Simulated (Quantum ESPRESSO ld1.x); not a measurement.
# Ge⁴⁺ in [Ar] 3d10: an all-electron calculation

Aim: the levels, the sizes of the orbitals and the parts of the energy of the germanium ion Ge4+.

Method: Dirac Kohn-Sham, relativistic LDA (MacDonald-Vosko exchange, VWN5 correlation), spin-unpolarised, spherical densities, point nucleus. Code: Quantum ESPRESSO ld1.x 7.5.

## Step 1: What is computed

* element: germanium (Z = 32)
* charge: +4
* electrons: 28
* configuration: [Ar] 3d10

The outer shells:

Ge⁴⁺
```
[Ar] core
3d [↑↓][↑↓][↑↓][↑↓][↑↓]
```

## Step 2: The run

Contents of ld1.in:

```fortran
 &input
    zed=32.0,
    iswitch=1,
    rel=2,
    dft='RXC-VWN',
    config='[Ar] 3d10',
    rel_dist='average',
    verbosity='high',
    lsmall=.true.,
    prefix='ld1',
    max_out_wfc=37,
    file_charge='ld1.rho',
 /
```

**Question.** What will this run give?

As calculated:

| quantity | value |
| --- | --- |
| total energy | -2090.194 hartree |
| exchange-correlation share of it | 3.51 % |
| −T/E | 1.0190 |
| highest occupied level | 3d5/2, -78.162 eV |
| most extended occupied level | 3d5/2, <r> = 0.719 bohr |
| radius at density 0.001 e/bohr³ | 2.35 bohr |
| maxima of the radial density | 3 |
| ionisation energy, NIST | 90.50 (exp.) eV |

**Reading.** 3 principal shells are occupied and 3 maxima appear in the radial density. Relativity lifts −T/E to 1.019. The top level binds by 78.162 eV, 86 % of the NIST ionisation energy of 90.50 eV; the potential of a semilocal functional falls off too fast, so its top eigenvalue is too shallow. 

**Sources of the measured values.**

From NIST: ionisation energy of Ge⁴⁺ 90.5 ± 0.019 eV.

Cost: the run behind this took 0.68 s on one thread (processor not recorded).
